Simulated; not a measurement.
# Na5Os3: from a guess to a relaxed structure, part 3 of 3

Aim: relax a trial structure of Na5Os3 and see where it ends.

DFT PBE, scalar-relativistic, plane waves, PAW. Earlier steps stand in the parts before.

## (6) Changing settings: mp_grid.grid [6, 6, 6], xc revpbe

input.yaml reads:

```yaml
crystal:
  lattice:
    - [-3.3713094996, 3.3713094996, 3.3713094996]
    - [3.3713094996, -3.3713094996, 3.3713094996]
    - [3.3713094996, 3.3713094996, -3.3713094996]
  atoms:
    - { symbol: Na, position: [0.0, 0.0, 0.0] }
    - { symbol: Na, position: [0.0, 0.0, 0.5] }
    - { symbol: Na, position: [0.0, 0.5, 0.0] }
    - { symbol: Na, position: [0.5, 0.0, 0.0] }
    - { symbol: Na, position: [0.5, 0.5, 0.5] }
    - { symbol: Os, position: [0.0, 0.5, 0.5], spin: 1.73 }
    - { symbol: Os, position: [0.5, 0.5, 0.0], spin: 1.73 }
    - { symbol: Os, position: [0.5, 0.0, 0.5], spin: 1.73 }
basis:
  ecutwfc: 420
kpoints:
  mp_grid: { grid: [6, 6, 6] }
hamiltonian:
  xc: revpbe
scf:
  occupations: { method: gaussian, width: 0.1 }
output:
  forces: true
  eigenvalues: true
  stress: true
magnetization:
  spin_polarized: true
```

Run with:

```console
dft run input.yaml --threads 1 --pin off --max-ram 2048MiB --backend cpu --events-out ev --progress --plain --runs-dir out
```

Log:

```text
Warning: RAYON_NUM_THREADS=1 ignored (pool sized by the plan → 1); use --threads N
Engine: dft, aarch64-unknown-linux-gnu
Pseudopotentials: kind: paw
Pseudopotential: Na, paw, valence charge 9, recommended cutoff 420 eV (normal), Na.paw
Pseudopotential: Os, paw, valence charge 16, recommended cutoff 420 eV (normal), Os.paw
Functional definition: revPBE
  parameter kappa = 1.245
  parameter beta = 0.06672455060314922
  exchange = pbe_x(kappa = kappa, mu = beta*pi^2/3)
  correlation = pbe_c(beta = beta)
Crystal: 8 atoms, lattice volume = 153.270 Å³
Basis set: ecut = 420 eV, 3043 PW (Γ), exchange–correlation on 80×80×80 points (8 copies of the dense FFT grid, shifted against one another)
Bands: 59, of which v1, the nominal top of the filled ones, is band 47 counted from 1 (46 counted from 0)
Symmetry: 48 space group operations
Space group: Im-3m (ITA 229), of the structure as read, at distance tolerance 5.4e-5 Å
Magnetic group: BNS 229.140 (UNI 1642), of the structure as read, at distance tolerance 5.4e-5 Å
k-points: 16 of 216
Non-local potential: Na, projectors of the file, l = 0: 3, l = 1: 2, l = 2: 1
Non-local potential: Os, projectors of the file, l = 0: 3, l = 1: 2, l = 2: 2, l = 3: 1
PAW form: soft (Blöchl's): semilocal exchange-correlation on the pseudo side does not see the compensation charge
PAW frozen core: Na, regenerated for the run's functional, and the local potential with it (the file was generated under x = pbe(κ = 0.804, μ = 0.2195149727645171), c = pbe(β = 0.06672455060314922))
PAW frozen core: Os, regenerated for the run's functional, and the local potential with it (the file was generated under x = pbe(κ = 0.804, μ = 0.2195149727645171), c = pbe(β = 0.06672455060314922))
PAW one-centre angular grid: Na, 110 points (default); XC on 64 Gauss nodes
PAW one-centre angular grid: Os, 590 points (default); XC on 64 Gauss nodes
Initial density: superposition of atomic densities (chi_scale 0.1, normalization cell, long waves kept (reshape's long-wave potential 0.00 eV rms))
Starting moments: Σ|m| = 5.19 μB on 3 of 8 sites
Initial wavefunctions: pseudopotential atomic-orbital guess
Functional: x = revpbe(κ = 1.245, μ = 0.2195149727645171), c = pbe(β = 0.06672455060314922)
SCF iter   1: F=—  HF=-41616.145328 eV  |F-HF|=—  |Δ(HF+E_count)|=         —  Δρ=4.38e-2 (↑4.38e-2 ↓4.31e-2)  dr2=1.70e1  dr2_m=1.65e-1  M=5.178 μB ∫|m|=5.340 μB  β_m=0.30  ethr=3.10e-3  ⟨swp⟩=6.3  Hψ=6210  notcnv=0  defer=3
Mixer restart at iter 1: flushing history
preconditioner: auto → Kerker (q_TF=auto, 2.510 Å⁻¹)  [metal: Δε(μ)=0.037 eV  Ē_g=4.680 eV  σ=0.100 eV  W_gap=0.20  n_scr=42 (ndim 8)  ℏωp=16.2 eV  f_vac=0.000  D(μ)=8.72/eV (n_scr^D=78)]
spin=Collinear: Kerker preconditioning applied to the charge; magnetization (m = ρ↑ − ρ↓) channel mixes plain (no charge-response kernel on spin).
SCF iter   2: F=—  HF=-41612.814115 eV  |F-HF|=—  |Δ(HF+E_count)|=    3.33e0  Δρ=2.87e-2 (↑2.60e-2 ↓2.87e-2)  dr2=7.04e0  dr2_m=1.13e-1  M=5.203 μB ∫|m|=5.433 μB  β_m=0.54  ethr=3.10e-3  ⟨swp⟩=2.5  Hψ=3248  notcnv=0  defer=126
SCF iter   3: F=—  HF=-41610.808574 eV  |F-HF|=—  |Δ(HF+E_count)|=    2.01e0  Δρ=7.36e-3 (↑7.24e-3 ↓7.36e-3)  dr2=2.80e-1  dr2_m=1.17e-2  M=4.936 μB ∫|m|=5.331 μB  β_m=0.77  ethr=3.10e-3  ⟨swp⟩=2.8  Hψ=3427  notcnv=0  defer=126
SCF iter   4: F=—  HF=-41611.341612 eV  |F-HF|=—  |Δ(HF+E_count)|=   5.33e-1  Δρ=2.19e-3 (↑2.14e-3 ↓2.19e-3)  dr2=2.51e-2  dr2_m=4.68e-4  M=4.702 μB ∫|m|=5.172 μB  β_m=0.86  ethr=3.01e-4  ⟨swp⟩=2.2  Hψ=3688  notcnv=0  defer=130
SCF iter   5: F=—  HF=-41611.368534 eV  |F-HF|=—  |Δ(HF+E_count)|=   2.69e-2  Δρ=9.30e-4 (↑8.04e-4 ↓9.30e-4)  dr2=7.28e-3  dr2_m=4.20e-5  M=4.641 μB ∫|m|=5.140 μB  β_m=0.93  ethr=2.70e-5  ⟨swp⟩=2.0  Hψ=2322  notcnv=0  defer=130
SCF iter   6: F=—  HF=-41611.368779 eV  |F-HF|=—  |Δ(HF+E_count)|=   2.45e-4  Δρ=2.33e-4 (↑2.33e-4 ↓2.23e-4)  dr2=4.27e-4  dr2_m=2.44e-6  M=4.635 μB ∫|m|=5.142 μB  β_m=0.96  ethr=7.82e-6  ⟨swp⟩=2.0  Hψ=2833  notcnv=0  defer=130
SCF iter   7: F=—  HF=-41611.368922 eV  |F-HF|=—  |Δ(HF+E_count)|=   1.43e-4  Δρ=1.30e-4 (↑9.97e-5 ↓1.30e-4)  dr2=1.31e-4  dr2_m=4.10e-6  M=4.637 μB ∫|m|=5.146 μB  β_m=0.98  ethr=4.60e-7  ⟨swp⟩=2.2  Hψ=3031  notcnv=0  defer=130
SCF iter   8: F=—  HF=-41611.368886 eV  |F-HF|=—  |Δ(HF+E_count)|=   3.55e-5  Δρ=6.44e-5 (↑5.09e-5 ↓6.44e-5)  dr2=4.05e-5  dr2_m=3.49e-7  M=4.638 μB ∫|m|=5.149 μB  β_m=0.99  ethr=1.41e-7  ⟨swp⟩=2.0  Hψ=3280  notcnv=0  defer=130
SCF iter   9: F=—  HF=-41611.368851 eV  |F-HF|=—  |Δ(HF+E_count)|=   3.47e-5  Δρ=3.17e-5 (↑2.04e-5 ↓3.17e-5)  dr2=4.43e-6  dr2_m=2.15e-7  M=4.637 μB ∫|m|=5.148 μB  β_m=1.00  ethr=4.35e-8  ⟨swp⟩=2.0  Hψ=2904  notcnv=0  defer=130
SCF iter  10: F=—  HF=-41611.368851 eV  |F-HF|=—  |Δ(HF+E_count)|=   3.53e-7  Δρ=1.00e-5 (↑9.55e-6 ↓1.00e-5)  dr2=5.90e-7  dr2_m=1.17e-8  M=4.637 μB ∫|m|=5.148 μB  β_m=0.97  ethr=4.77e-9  ⟨swp⟩=2.0  Hψ=3280  notcnv=0  defer=130
SCF iter  11: F=—  HF=-41611.368851 eV  |F-HF|=—  |Δ(HF+E_count)|=   1.71e-7  Δρ=4.61e-6 (↑3.59e-6 ↓4.61e-6)  dr2=1.58e-7  dr2_m=1.90e-9  M=4.637 μB ∫|m|=5.148 μB  β_m=0.99  ethr=6.34e-10  ⟨swp⟩=2.0  Hψ=3084  notcnv=0  defer=130
SCF iter  12: F=—  HF=-41611.368851 eV  |F-HF|=—  |Δ(HF+E_count)|=   2.21e-8  Δρ=1.47e-6 (↑7.56e-7 ↓1.47e-6)  dr2=7.72e-9  dr2_m=6.65e-10  M=4.637 μB ∫|m|=5.148 μB  β_m=0.99  ethr=1.70e-10  ⟨swp⟩=2.0  Hψ=2353  notcnv=0  defer=130
SCF iter  13: F=-41611.368851 eV  HF=-41611.368851 eV  |F-HF|=8.66e-10  |Δ(HF+E_count)|=  9.46e-10  Δρ=4.85e-7 (↑2.96e-7 ↓4.85e-7)  dr2=1.35e-9  dr2_m=3.59e-11  M=4.637 μB ∫|m|=5.148 μB  ethr=8.31e-12  ⟨swp⟩=8.1  Hψ=6239  notcnv=0
SCF 1 converged in 13 iterations: F = -41611.368851 eV  dr2 = 1.35e-9
SCF converged after 13 iterations
Magnetization: 4.6367 μB (48.8184 up, 44.1816 down)
Absolute magnetization: 5.1492 μB (∫|ρ↑−ρ↓|, with the PAW one-centre terms)
Spin contamination: 0.1189 ħ² per cell (⟨S²⟩ above its minimum at these occupations)
Per-site moments (μB) at R_I (Å): [(-0.03684627935533059, 1.2043513641527792), (-0.009101806654020099, 1.204351364152779), (-0.009101806654020838, 1.2043513641527792), (-0.009101806654020212, 1.2043513641527792), (-0.009101806654019969, 1.2043513641527792), (1.4637450988939618, 1.2043513641527792), (1.4637450988939604, 1.204351364152779), (1.4637450988939624, 1.2043513641527792)]
Free energy (F): -41611.368851 eV
Harris-Foulkes:  -41611.368851 eV  (|F-HF|=8.66e-10)
Internal energy: -41611.334429 eV  (E = F + TS)
E sigma→0 (E₀):  -41611.351640 eV
Entropy (-TS):   -0.034422 eV (-4.303 meV/atom)
Fermi energy:    9.204954 eV
--- Per-component energies (eV) ---
  E_band       = -1710.038020
  E_kinetic    = 2296.641305
  E_local      = -10024.900119  (includes V_loc(G=0)·N_el)
  E_nonlocal   = 571.483105
  E_hartree    = 3680.879568
  E_xc         = -990.465633
  E_vxc        = -1093.231957  (∫ρ·V_xc dr)
  E_paw        = -28386.518804  (= ΣΔE_a)
  E_vpaw       = -821.791796  (= ΣTr[D̂ρ^β])
  E_aug_tail   = -0.000374  (compensation charges beyond the density's cutoff)
  E_ewald      = -8758.310759
  E_core_change = -0.142718  (= ΣΔE_core)
  E_smearing   = -0.034422  (= −TS)
  E_closure    = 0.000000  (closes the sum)
  Σ components = -41611.368851   (vs F -41611.368851, Δ=0.00e0)
--- Forces (eV/Å), atoms counted from 1 ---
  atom   1  Na    -0.00000000     0.00000000    -0.00000000
  atom   2  Na     0.00000000    -0.00000000    -0.00000000
  atom   3  Na     0.00000000    -0.00000000    -0.00000000
  atom   4  Na     0.00000000    -0.00000000     0.00000000
  atom   5  Na     0.00000000    -0.00000000     0.00000000
  atom   6  Os    -0.00000000    -0.00000000     0.00000000
  atom   7  Os     0.00000000    -0.00000000     0.00000000
  atom   8  Os     0.00000000     0.00000000     0.00000000
  max |Σ_I F_I| component: 2.07e-28 eV/Å
--- Stress (GPa, compression-positive) ---
        1.588485      -0.000000      -0.000000
        0.000000       1.588485      -0.000000
       -0.000000       0.000000       1.588485
  P = ⅓ Tr σ = 1.5885 GPa (15.885 kbar)
--- Band table (eV; the first three rows and the last of 32) ---
  k-point 0 ↑: bands = ["-76.0970", "-76.0951", "-76.0951", "-43.4602", "-41.9407", "-41.9351", "-41.9351", "-41.9351", "-35.7450", "-35.7450", "-35.7450", "-35.6957", "-35.6957", "-35.6957", "-35.5260", "-35.5260", "-35.5260", "-15.2710", "-15.2710", "-15.2710", "-13.8265", "-13.8265", "-13.8265", "-13.7825", "-13.7572", "-13.7572", "-13.7572", "-13.7146", "-13.7146", "-13.7146", "-13.6916", "-13.6916", "3.6412", "6.6571", "6.6571", "6.6571", "6.6706", "6.6706", "7.3909", "8.1058", "8.1058", "8.1639", "8.1639", "8.1639", "8.6630", "8.6630", "8.6630", "10.0451", "10.8582", "10.8582", "10.8582", "11.2869", "11.2869", "11.2869", "11.3204", "11.3204", "14.2345", "16.6023", "16.6023"]
  k-point 1 ↑: bands = ["-76.0968", "-76.0952", "-76.0951", "-43.4602", "-41.9404", "-41.9355", "-41.9351", "-41.9351", "-35.7449", "-35.7417", "-35.7416", "-35.6990", "-35.6989", "-35.6957", "-35.5259", "-35.5259", "-35.5259", "-15.2711", "-15.2701", "-15.2693", "-13.8282", "-13.8261", "-13.8239", "-13.7857", "-13.7568", "-13.7558", "-13.7532", "-13.7193", "-13.7175", "-13.7137", "-13.6964", "-13.6939", "3.8497", "6.6493", "6.7075", "6.7566", "6.7660", "6.7720", "7.4480", "7.9294", "8.0305", "8.0982", "8.1114", "8.1286", "8.5368", "8.6071", "8.6171", "9.3941", "9.5655", "10.7535", "10.8301", "10.9516", "11.3422", "11.6240", "12.4355", "12.6681", "14.7582", "16.7074", "16.7921"]
  k-point 2 ↑: bands = ["-76.0966", "-76.0955", "-76.0951", "-43.4602", "-41.9395", "-41.9367", "-41.9352", "-41.9351", "-35.7447", "-35.7326", "-35.7324", "-35.7080", "-35.7078", "-35.6956", "-35.5258", "-35.5258", "-35.5258", "-15.2712", "-15.2681", "-15.2657", "-13.8316", "-13.8254", "-13.8167", "-13.7943", "-13.7546", "-13.7517", "-13.7422", "-13.7300", "-13.7247", "-13.7108", "-13.7093", "-13.6995", "4.4339", "6.3679", "6.8254", "7.0161", "7.0323", "7.0333", "7.6246", "7.6615", "7.7975", "7.8430", "7.9748", "8.0842", "8.2654", "8.5444", "8.5465", "8.5465", "8.5628", "10.4434", "10.7301", "10.7747", "11.4444", "12.4333", "13.9145", "14.1664", "15.7341", "15.7716", "16.0972"]
  k-point 15 ↓: bands = ["-75.3904", "-75.3904", "-75.3885", "-43.4733", "-41.9451", "-41.9451", "-41.9451", "-41.9389", "-34.8187", "-34.8187", "-34.8187", "-34.7682", "-34.7682", "-34.7682", "-34.6099", "-34.6099", "-34.6099", "-15.2789", "-15.2789", "-15.2789", "-13.8716", "-13.8258", "-13.8258", "-13.8258", "-13.7835", "-13.7835", "-13.7369", "-13.7369", "-13.7369", "-13.7074", "-13.7074", "-13.7074", "5.9301", "5.9301", "6.8292", "7.6652", "8.1143", "8.1143", "8.1143", "8.5893", "8.5893", "8.5893", "8.8267", "8.8267", "9.3862", "9.3862", "9.3862", "10.0368", "10.0368", "10.0368", "11.0992", "11.0992", "11.8934", "13.5886", "13.5886", "13.5886", "16.2395", "17.9803", "17.9803"]
```

Wall time 17 s (1 thread of Arm Neoverse V2, shared host); peak memory 0.54 GiB.

```tsv
run	ending	energy change	pressure (GPa)	gap (eV)	abs. moment (μB)	force (eV/Å)	cycles	time
step 5	converged	-	0.0	0.00	5.53	0.00	-	55 s
variant	converged	not comparable	1.6	0.00	5.15	0.00	13	17 s
```

After a change of functional the difference of the totals has no physical meaning; the pressure goes from 0.0 to 1.6 GPa and the absolute moment goes from 5.53 to 5.15 μB. The k-point mesh changed too.

## (7) Summary of results

This closing draws on all 3 parts. Changes of volume or cell count from the first structure of part 1.

| quantity | value |
| --- | --- |
| symmetry at the end (tolerance 0.05 Å) | space group Im-3m (No. 229) |
| conventional cell | a = 6.743 Å, b = 6.743 Å, c = 6.743 Å, α = 90.00°, β = 90.00°, γ = 90.00° |
| volume | 19.16 Å³/atom |
| energy over the elements | +1.52 eV/atom |
| gap on the mesh | none (metal) |
| total moment | 5.12 μB/cell |

**Reading.** The space group Im-3m (No. 229) is kept, and the volume per atom grows by 7.8 % from the first guess. The formation energy is positive, so the separate elements lie lower. No finished test with a distortion of lower symmetry is shown, so the end may be a saddle point. Spin-orbit coupling is left out for Os. Other magnetic orders were not searched.
